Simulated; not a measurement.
# TiGe2Se3: from a guess to a relaxed structure, part 3 of 3

The task: take a trial cell of TiGe2Se3 to zero force and stress.

DFT PBE, scalar-relativistic, plane waves, PAW. The steps go on from the part before.

### Step 4. Coarse relaxation, continued

The end of the coarse run is made exact in the group found at a tolerance of 0.06 Å and reduced to its primitive cell.

input.yaml reads:

```yaml
crystal:
  lattice:
    - [4.5778601299, 0.0, 0.0]
    - [-2.2889300649, 3.9645431674, 0.0]
    - [0.0, 0.0, 6.8003860542]
  atoms:
    - { symbol: Ti, position: [0.6666666667, 0.3333333333, 0.0], spin: 1.08 }
    - { symbol: Ge, position: [0.3333333333, 0.6666666667, 0.2240712973], spin: 0.16 }
    - { symbol: Ge, position: [0.3333333333, 0.6666666667, 0.7759287027], spin: 0.16 }
    - { symbol: Se, position: [0.6666666667, 0.3333333333, 0.5] }
    - { symbol: Se, position: [0.0, 0.0, 0.0] }
    - { symbol: Se, position: [0.0, 0.0, 0.5] }
basis:
  ecutwfc: 420
kpoints:
  mp_grid: { grid: [6, 6, 4] }
hamiltonian:
  xc: pbe
scf:
  occupations: { method: gaussian, width: 0.1 }
  lower_state_search: "off"
output:
  forces: true
  stress: true
  eigenvalues: true
  populations: true
magnetization:
  spin_polarized: true
relax:
  adjacent_minimum: "off"
  f_tol: 0.04
  max_steps: 70
  cell: { stress_tol: 0.4 }
```

The run is started by

```
dft run input.yaml --threads 1 --pin off --max-ram 2560MiB --backend cpu --events-out ev --progress --plain --runs-dir out
```

The program printed (excerpt; [...] marks lines left out):

```text
[...]
relax step   3: F+E_penalty+E_count = -27495.55116571 eV  Δ(F+E_penalty+E_count) = +1.488e-4 eV  max|allowed force component| = 3.379e-2 eV/Å  Δτ_max = 0.0000 Å  P = +0.158 GPa  Ω = 122.205 Å³  stress off target by 2.17e-1 GPa  SCF on the basis re-selected at this cell (its energy is not [...]
SCF converged after 6 iterations
Magnetization: 1.9688 μB (44.9844 up, 43.0156 down)
[...]
    - { symbol: Se, position: [1.8404256966403382e-34, 7.826594393409167e-35, 0.0] }
    - { symbol: Se, position: [-1.8000824302305999e-34, -5.937416436290814e-34, 0.5000000000000001] }
--- Löwdin populations: 6 sites ---
  site symbol       q [e]    m [muB]
     0     Ti     11.3432     1.3929
     1     Ge     14.1489     0.2554
     2     Ge     14.1489     0.2554
     3     Se     15.9129    -0.0254
     4     Se     16.0914    -0.0479
     5     Se     16.0178     0.0728
  spilling = 0.003829 (of n_electrons = 88.000000)
```

It took 1.8 min on 1 thread of Arm Neoverse V2, shared host; peak memory 0.52 GiB.

By site:

```csv
atom,moment in the atom's sphere (μB),Löwdin electrons
Ti1,1.04,11.34
Ge2,0.15,14.15
Ge3,0.15,14.15
Se4,-0.01,15.91
Se5,-0.02,16.09
Se6,0.05,16.02
```

The Löwdin counts miss 0.34 of the 88 electrons, which the atomic orbitals do not span, so they are no charges.

### Step 5. Full relaxation

The end of the coarse run is made exact in the group found at a tolerance of 0.06 Å and reduced to its primitive cell.

input.yaml reads:

```yaml
crystal:
  lattice:
    - [4.5948572237, 0.0, 0.0]
    - [-2.2974286119, 3.9792630825, 0.0]
    - [0.0, 0.0, 6.6836349617]
  atoms:
    - { symbol: Ti, position: [0.6666666667, 0.3333333333, 0.0], spin: 1.14 }
    - { symbol: Ge, position: [0.3333333333, 0.6666666667, 0.2245525245], spin: 0.17 }
    - { symbol: Ge, position: [0.3333333333, 0.6666666667, 0.7754474755], spin: 0.17 }
    - { symbol: Se, position: [0.6666666667, 0.3333333333, 0.5] }
    - { symbol: Se, position: [0.0, 0.0, 0.0] }
    - { symbol: Se, position: [0.0, 0.0, 0.5] }
basis:
  ecutwfc: 420
kpoints:
  mp_grid: { grid: [12, 12, 6] }
hamiltonian:
  xc: pbe
scf:
  occupations: { method: gaussian, width: 0.1 }
output:
  forces: true
  stress: true
  eigenvalues: true
  populations: true
  write_density: true
  write_potential: true
  elf: true
  volumetric_format: npy
magnetization:
  spin_polarized: true
relax:
  adjacent_minimum: "off"
  f_tol: 0.01
  max_steps: 80
  cell: { stress_tol: 0.05 }
```

The run is started by

```
dft run input.yaml --threads 1 --pin off --max-ram 2560MiB --backend cpu --events-out ev --progress --plain --runs-dir out
```

The program printed:

```text
Warning: RAYON_NUM_THREADS=1 ignored (pool sized by the plan → 1); use --threads N
Engine: dft, aarch64-unknown-linux-gnu
Pseudopotentials: kind: paw
Pseudopotential: Ti, paw, valence charge 12, recommended cutoff 420 eV (normal), Ti.paw
Pseudopotential: Ge, paw, valence charge 14, recommended cutoff 420 eV (normal), Ge.paw
Pseudopotential: Se, paw, valence charge 16, recommended cutoff 420 eV (normal), Se.paw
Functional definition: PBE
  parameter kappa = 0.804
  parameter beta = 0.06672455060314922
  exchange = pbe_x(kappa = kappa, mu = beta*pi^2/3)
  correlation = pbe_c(beta = beta)
Crystal: 6 atoms, lattice volume = 122.205 Å³
Basis set: ecut = 420 eV, 2393 PW (Γ), exchange–correlation on 64×64×90 points (8 copies of the dense FFT grid, shifted against one another)
Bands: 54, of which v1, the nominal top of the filled ones, is band 44 counted from 1 (43 counted from 0)
Symmetry: 12 space group operations
Space group: P-6m2 (ITA 187), of the structure as read, at distance tolerance 5.0e-5 Å
Magnetic group: BNS 187.209 (UNI 1439), of the structure as read, at distance tolerance 5.0e-5 Å
k-points: 76 of 864 (time reversal used)
Non-local potential: Ti, projectors of the file, l = 0: 3, l = 1: 2, l = 2: 3, l = 3: 1
Non-local potential: Ge, projectors of the file, l = 0: 2, l = 1: 2, l = 2: 3, l = 3: 1
Non-local potential: Se, projectors of the file, l = 0: 2, l = 1: 2, l = 2: 3, l = 3: 1
PAW form: soft (Blöchl's): semilocal exchange-correlation on the pseudo side does not see the compensation charge
PAW one-centre angular grid: Ti, 590 points (default); XC on 64 Gauss nodes
PAW one-centre angular grid: Ge, 590 points (default); XC on 64 Gauss nodes
PAW one-centre angular grid: Se, 590 points (default); XC on 64 Gauss nodes
Initial density: superposition of atomic densities (chi_scale 0.1, normalization cell, long waves kept (reshape's long-wave potential 0.09 eV rms))
Starting moments: Σ|m| = 1.48 μB on 3 of 6 sites
Initial wavefunctions: pseudopotential atomic-orbital guess
Functional: x = pbe(κ = 0.804, μ = 0.2195149727645171), c = pbe(β = 0.06672455060314922)
SCF iter   1: F=—  HF=-27496.813940 eV  |F-HF|=—  |Δ(HF+E_count)|=         —  Δρ=3.21e-2 (↑3.21e-2 ↓3.21e-2)  dr2=2.11e1  dr2_m=5.17e-3  M=1.267 μB ∫|m|=1.371 μB  β_m=0.30  ethr=3.10e-3  ⟨swp⟩=5.7  Hψ=28745  notcnv=0
Mixer restart at iter 1: flushing history
preconditioner: auto → Kerker (q_TF=auto, 2.583 Å⁻¹)  [metal: Δε(μ)=0.011 eV  Ē_g=14.912 eV  σ=0.100 eV  W_gap=0.06  n_scr=34 (ndim 8)  ℏωp=23.8 eV  f_vac=0.000  D(μ)=5.93/eV (n_scr^D=54)]
spin=Collinear: Kerker preconditioning applied to the charge; magnetization (m = ρ↑ − ρ↓) channel mixes plain (no charge-response kernel on spin).
SCF iter   2: F=—  HF=-27496.712818 eV  |F-HF|=—  |Δ(HF+E_count)|=   1.01e-1  Δρ=2.07e-2 (↑2.04e-2 ↓2.07e-2)  dr2=1.09e1  dr2_m=4.16e-3  M=1.310 μB ∫|m|=1.428 μB  β_m=0.56  ethr=3.10e-3  ⟨swp⟩=2.2  Hψ=11219  notcnv=0  defer=455
SCF iter   3: F=—  HF=-27495.464023 eV  |F-HF|=—  |Δ(HF+E_count)|=    1.25e0  Δρ=7.22e-3 (↑7.22e-3 ↓5.86e-3)  dr2=5.51e-1  dr2_m=2.94e-3  M=1.470 μB ∫|m|=1.615 μB  β_m=0.68  ethr=3.10e-3  ⟨swp⟩=2.7  Hψ=11309  notcnv=0  defer=470
SCF iter   4: F=—  HF=-27495.518199 eV  |F-HF|=—  |Δ(HF+E_count)|=   5.42e-2  Δρ=4.74e-3 (↑4.74e-3 ↓3.75e-3)  dr2=1.22e-1  dr2_m=8.31e-4  M=1.515 μB ∫|m|=1.672 μB  β_m=0.83  ethr=6.26e-4  ⟨swp⟩=2.2  Hψ=14371  notcnv=0  defer=509
SCF iter   5: F=—  HF=-27495.558238 eV  |F-HF|=—  |Δ(HF+E_count)|=         —  Δρ=1.41e-3 (↑1.41e-3 ↓1.32e-3)  dr2=1.40e-2  dr2_m=7.68e-4  M=1.472 μB ∫|m|=1.629 μB  β_m=0.83  ethr=1.39e-4  ⟨swp⟩=2.0  Hψ=15974  notcnv=0  defer=509
Mixer restart at iter 5: flushing history
SCF iter   6: F=—  HF=-27495.557866 eV  |F-HF|=—  |Δ(HF+E_count)|=   3.72e-4  Δρ=7.68e-4 (↑7.68e-4 ↓6.38e-4)  dr2=6.89e-3  dr2_m=2.55e-5  M=1.480 μB ∫|m|=1.639 μB  β_m=0.79  ethr=1.59e-5  ⟨swp⟩=2.1  Hψ=14229  notcnv=0  defer=463
SCF iter   7: F=—  HF=-27495.557648 eV  |F-HF|=—  |Δ(HF+E_count)|=   2.19e-4  Δρ=3.79e-4 (↑3.79e-4 ↓3.13e-4)  dr2=2.54e-3  dr2_m=9.88e-6  M=1.484 μB ∫|m|=1.643 μB  β_m=0.85  ethr=7.83e-6  ⟨swp⟩=2.0  Hψ=13099  notcnv=0  defer=465
SCF iter   8: F=—  HF=-27495.557351 eV  |F-HF|=—  |Δ(HF+E_count)|=   2.97e-4  Δρ=2.58e-4 (↑2.58e-4 ↓1.68e-4)  dr2=3.87e-4  dr2_m=1.01e-5  M=1.488 μB ∫|m|=1.647 μB  β_m=0.79  ethr=2.89e-6  ⟨swp⟩=2.0  Hψ=11919  notcnv=0  defer=466
SCF iter   9: F=—  HF=-27495.557322 eV  |F-HF|=—  |Δ(HF+E_count)|=   2.96e-5  Δρ=1.02e-4 (↑1.02e-4 ↓8.82e-5)  dr2=8.95e-5  dr2_m=6.33e-7  M=1.489 μB ∫|m|=1.648 μB  β_m=0.89  ethr=4.39e-7  ⟨swp⟩=2.0  Hψ=12472  notcnv=0  defer=466
SCF iter  10: F=—  HF=-27495.557317 eV  |F-HF|=—  |Δ(HF+E_count)|=   4.46e-6  Δρ=6.39e-5 (↑6.39e-5 ↓2.94e-5)  dr2=1.60e-5  dr2_m=7.25e-7  M=1.489 μB ∫|m|=1.648 μB  β_m=0.83  ethr=1.02e-7  ⟨swp⟩=2.0  Hψ=10255  notcnv=0  defer=466
SCF iter  11: F=—  HF=-27495.557315 eV  |F-HF|=—  |Δ(HF+E_count)|=   2.45e-6  Δρ=1.34e-5 (↑1.34e-5 ↓9.89e-6)  dr2=7.12e-7  dr2_m=3.10e-8  M=1.489 μB ∫|m|=1.649 μB  β_m=0.82  ethr=1.82e-8  ⟨swp⟩=2.0  Hψ=14197  notcnv=0  defer=466
SCF iter  12: F=—  HF=-27495.557315 eV  |F-HF|=—  |Δ(HF+E_count)|=   1.40e-8  Δρ=1.17e-5 (↑1.17e-5 ↓5.10e-6)  dr2=3.61e-7  dr2_m=3.92e-8  M=1.489 μB ∫|m|=1.649 μB  β_m=0.85  ethr=8.09e-10  ⟨swp⟩=2.0  Hψ=13726  notcnv=0  defer=466
SCF iter  13: F=—  HF=-27495.557315 eV  |F-HF|=—  |Δ(HF+E_count)|=   1.30e-8  Δρ=2.45e-6 (↑2.45e-6 ↓2.20e-6)  dr2=4.08e-8  dr2_m=3.45e-10  M=1.489 μB ∫|m|=1.649 μB  β_m=0.87  ethr=4.11e-10  ⟨swp⟩=2.0  Hψ=14968  notcnv=0  defer=466
SCF iter  14: F=-27495.557315 eV  HF=-27495.557315 eV  |F-HF|=1.84e-8  |Δ(HF+E_count)|=   5.13e-9  Δρ=1.38e-6 (↑1.38e-6 ↓1.33e-6)  dr2=2.06e-8  dr2_m=9.89e-11  M=1.490 μB ∫|m|=1.649 μB  ethr=4.64e-11  ⟨swp⟩=10.2  Hψ=50941  notcnv=0
SCF 1 converged in 14 iterations: F = -27495.557315 eV  dr2 = 2.06e-8
relax step   1: F+E_penalty+E_count = -27495.55731472 eV  Δ(F+E_penalty+E_count) = +0.000e0 eV  max|allowed force component| = 2.160e-2 eV/Å  Δτ_max = 0.0000 Å  P = -0.114 GPa  Ω = 122.205 Å³  (14 SCF iters, dr2 threshold 1.00e-7 eV, accepted)
[... 21 lines left out ...]
relax step   2: F+E_penalty+E_count = -27495.56247243 eV  Δ(F+E_penalty+E_count) = -5.158e-3 eV  max|allowed force component| = 1.878e-2 eV/Å  Δτ_max = 0.0007 Å  P = +0.095 GPa  Ω = 121.257 Å³  energy of the carried Pulay correction = +1.089e-4 eV  (12 SCF iters, dr2 threshold 6.00e-7 eV, accepted)
[... 20 lines left out ...]
relax step   3: F+E_penalty+E_count = -27495.57229557 eV  Δ(F+E_penalty+E_count) = -9.823e-3 eV  max|allowed force component| = 1.830e-2 eV/Å  Δτ_max = 0.0088 Å  P = -0.253 GPa  Ω = 120.904 Å³  energy of the carried Pulay correction = +1.497e-4 eV  (13 SCF iters, dr2 threshold 2.19e-7 eV, accepted)
[... 20 lines left out ...]
relax step   4: F+E_penalty+E_count = -27495.70542862 eV  Δ(F+E_penalty+E_count) = -1.331e-1 eV  max|allowed force component| = 9.151e-2 eV/Å  Δτ_max = 0.0056 Å  P = -0.707 GPa  Ω = 118.361 Å³  energy of the carried Pulay correction = +4.469e-4 eV  (13 SCF iters, dr2 threshold 6.00e-7 eV, accepted)
[... 22 lines left out ...]
relax step   5: F+E_penalty+E_count = -27495.93777866 eV  Δ(F+E_penalty+E_count) = -2.324e-1 eV  max|allowed force component| = 3.004e-1 eV/Å  Δτ_max = 0.0202 Å  P = +0.280 GPa  Ω = 115.451 Å³  energy of the carried Pulay correction = +7.950e-4 eV  (13 SCF iters, dr2 threshold 6.00e-7 eV, accepted)
[... 20 lines left out ...]
relax step   6: F+E_penalty+E_count = -27496.14844460 eV  Δ(F+E_penalty+E_count) = -2.107e-1 eV  max|allowed force component| = 5.322e-1 eV/Å  Δτ_max = 0.0623 Å  P = +0.835 GPa  Ω = 114.065 Å³  energy of the carried Pulay correction = +9.637e-4 eV  (12 SCF iters, dr2 threshold 6.00e-7 eV, accepted)
Crystal: 6 atoms, lattice volume = 115.685 Å³
iter 1 solved again at ethr=9.55e-5 eV; its pass at ethr=3.10e-3 eV (dr2=8.40e-2 eV) is discarded
SCF iter   1: F=—  HF=-27496.136037 eV  |F-HF|=—  |Δ(HF+E_count)|=         —  Δρ=6.83e-3 (↑6.83e-3 ↓5.25e-3)  dr2=8.32e-2  dr2_m=2.72e-2  M=-0.023 μB ∫|m|=0.035 μB  β_m=0.30  ethr=9.55e-5  ⟨swp⟩=2.0  Hψ=43836  notcnv=0
preconditioner: auto → Kerker (q_TF=auto, 2.607 Å⁻¹)  [metal: Δε(μ)=0.004 eV  Ē_g=7.904 eV  σ=0.100 eV  W_gap=0.02  n_scr=28 (ndim 8)  ℏωp=18.9 eV  f_vac=0.000  D(μ)=6.28/eV (n_scr^D=58)]
spin=Collinear: Kerker preconditioning applied to the charge; magnetization (m = ρ↑ − ρ↓) channel mixes plain (no charge-response kernel on spin).
SCF iter   2: F=—  HF=-27496.148129 eV  |F-HF|=—  |Δ(HF+E_count)|=   1.21e-2  Δρ=4.93e-3 (↑4.93e-3 ↓3.84e-3)  dr2=5.19e-2  dr2_m=1.35e-2  M=-0.021 μB ∫|m|=0.031 μB  β_m=0.65  ethr=9.46e-5  ⟨swp⟩=1.1  Hψ=8263  notcnv=0
SCF iter   3: F=—  HF=-27496.156898 eV  |F-HF|=—  |Δ(HF+E_count)|=   8.77e-3  Δρ=6.27e-4 (↑6.27e-4 ↓5.87e-4)  dr2=2.83e-3  dr2_m=4.30e-5  M=-0.015 μB ∫|m|=0.018 μB  β_m=0.70  ethr=5.90e-5  ⟨swp⟩=2.1  Hψ=10305  notcnv=0
SCF iter   4: F=—  HF=-27496.157146 eV  |F-HF|=—  |Δ(HF+E_count)|=   2.48e-4  Δρ=4.30e-4 (↑4.30e-4 ↓3.09e-4)  dr2=6.76e-4  dr2_m=2.09e-5  M=-0.011 μB ∫|m|=0.014 μB  β_m=0.75  ethr=3.22e-6  ⟨swp⟩=2.0  Hψ=14891  notcnv=0
SCF iter   5: F=—  HF=-27496.157160 eV  |F-HF|=—  |Δ(HF+E_count)|=   1.39e-5  Δρ=1.49e-4 (↑1.21e-4 ↓1.49e-4)  dr2=1.00e-4  dr2_m=1.89e-6  M=-0.010 μB ∫|m|=0.011 μB  β_m=0.81  ethr=7.68e-7  ⟨swp⟩=2.0  Hψ=14921  notcnv=0
SCF iter   6: F=—  HF=-27496.157165 eV  |F-HF|=—  |Δ(HF+E_count)|=   4.64e-6  Δρ=5.73e-5 (↑4.76e-5 ↓5.73e-5)  dr2=1.18e-5  dr2_m=1.06e-6  M=-0.008 μB ∫|m|=0.009 μB  β_m=0.87  ethr=1.14e-7  ⟨swp⟩=2.0  Hψ=14938  notcnv=0
Step cancelled. What follows is not a result of the run: it is the report of the last solve that finished, which converged after 12 SCF iterations.
Magnetization: 0.0001 μB (44.0000 up, 44.0000 down)
Absolute magnetization: 0.0001 μB (∫|ρ↑−ρ↓|, with the PAW one-centre terms)
Spin contamination: 0.0000 ħ² per cell (⟨S²⟩ above its minimum at these occupations)
Per-site moments (μB) at R_I (Å): [(5.0526207910771794e-5, 1.1370453546293255), (-1.1305466521857537e-6, 1.0405760168014624), (-1.1305466515193393e-6, 1.0405760168014624), (-2.62914856036835e-6, 1.1370453546293255), (-3.7908156354156275e-6, 1.1370453546293255), (8.876461081735166e-6, 1.1370453546293255)]
Free energy (F): -27496.148445 eV
Harris-Foulkes:  -27496.148445 eV  (|F-HF|=1.14e-8)
Internal energy: -27496.126088 eV  (E = F + TS)
E sigma→0 (E₀):  -27496.137266 eV
Entropy (-TS):   -0.022357 eV (-3.726 meV/atom)
Fermi energy:    11.932619 eV
--- Per-component energies (eV) ---
  E_band       = -1382.134881
  E_kinetic    = 845.399629
  E_local      = -11282.117629  (includes V_loc(G=0)·N_el)
  E_nonlocal   = -943.682943
  E_hartree    = 5337.118919
  E_xc         = -560.985564
  E_vxc        = -545.288591  (∫ρ·V_xc dr)
  E_paw        = -10816.061571  (= ΣΔE_a)
  E_vpaw       = -130.683037  (= ΣTr[D̂ρ^β])
  E_aug_tail   = 0.000636  (compensation charges beyond the density's cutoff)
  E_ewald      = -10075.797564
  E_smearing   = -0.022357  (= −TS)
  E_closure    = 0.000000  (closes the sum)
  Σ components = -27496.148445   (vs F -27496.148445, Δ=0.00e0)
--- Forces (eV/Å), atoms counted from 1 ---
  atom   1  Ti     0.00000000    -0.00000000    -0.00000000
  atom   2  Ge    -0.00000000    -0.00000000     0.53215875
  atom   3  Ge    -0.00000000     0.00000000    -0.53215875
  atom   4  Se    -0.00000000     0.00000000     0.00000000
  atom   5  Se     0.00000000    -0.00000000    -0.00000000
  atom   6  Se    -0.00000000     0.00000000    -0.00000000
  max |Σ_I F_I| component: 6.79e-17 eV/Å
--- Stress (GPa, compression-positive) ---
        1.011987       0.000000       0.000000
        0.000000       1.011987       0.000000
        0.000000       0.000000       0.422073
  P = ⅓ Tr σ = 0.8153 GPa (8.153 kbar)
--- Band table (eV; the first three rows and the last of 152) ---
  k-point 0 ↑: bands = ["-45.4166", "-36.7420", "-36.7420", "-36.6610", "-36.6610", "-36.6405", "-36.4383", "-36.4155", "-36.4155", "-36.3522", "-36.3522", "-36.3089", "-36.3089", "-36.3054", "-36.3054", "-36.3016", "-21.8023", "-21.6089", "-21.6089", "-12.7668", "-12.6773", "-12.6773", "-12.6351", "-12.6351", "-12.6242", "-12.6242", "-12.5887", "-12.5887", "-12.5347", "-3.7058", "-1.3952", "0.6393", "3.3728", "4.0522", "6.7113", "6.7113", "7.7434", "7.7434", "8.4063", "9.4438", "9.8168", "10.0958", "10.0958", "11.6766", "11.6766", "12.8209", "13.0254", "13.0254", "13.8338", "13.8338", "14.8263", "14.8263", "14.8951", "15.9735"]
[... 3 lines left out ...]
End of that report.
Error: SIGTERM received: cancelled by the caller after 6 completed SCF iterations
```

Wall time 21 min (1 thread of Arm Neoverse V2, shared host).

Time ran out before the run ended; nothing from it is used below.

### Step 6. What came out

What follows sums up all 3 parts.

| quantity | value |
| --- | --- |
| probe | converged |
| rough0 | converged |
| rough1 | converged |
| relax | timeout |

The session ends without a relaxed structure, so no property of the compound can be read from it. The shortest distance in the guess is 2.58 Å.
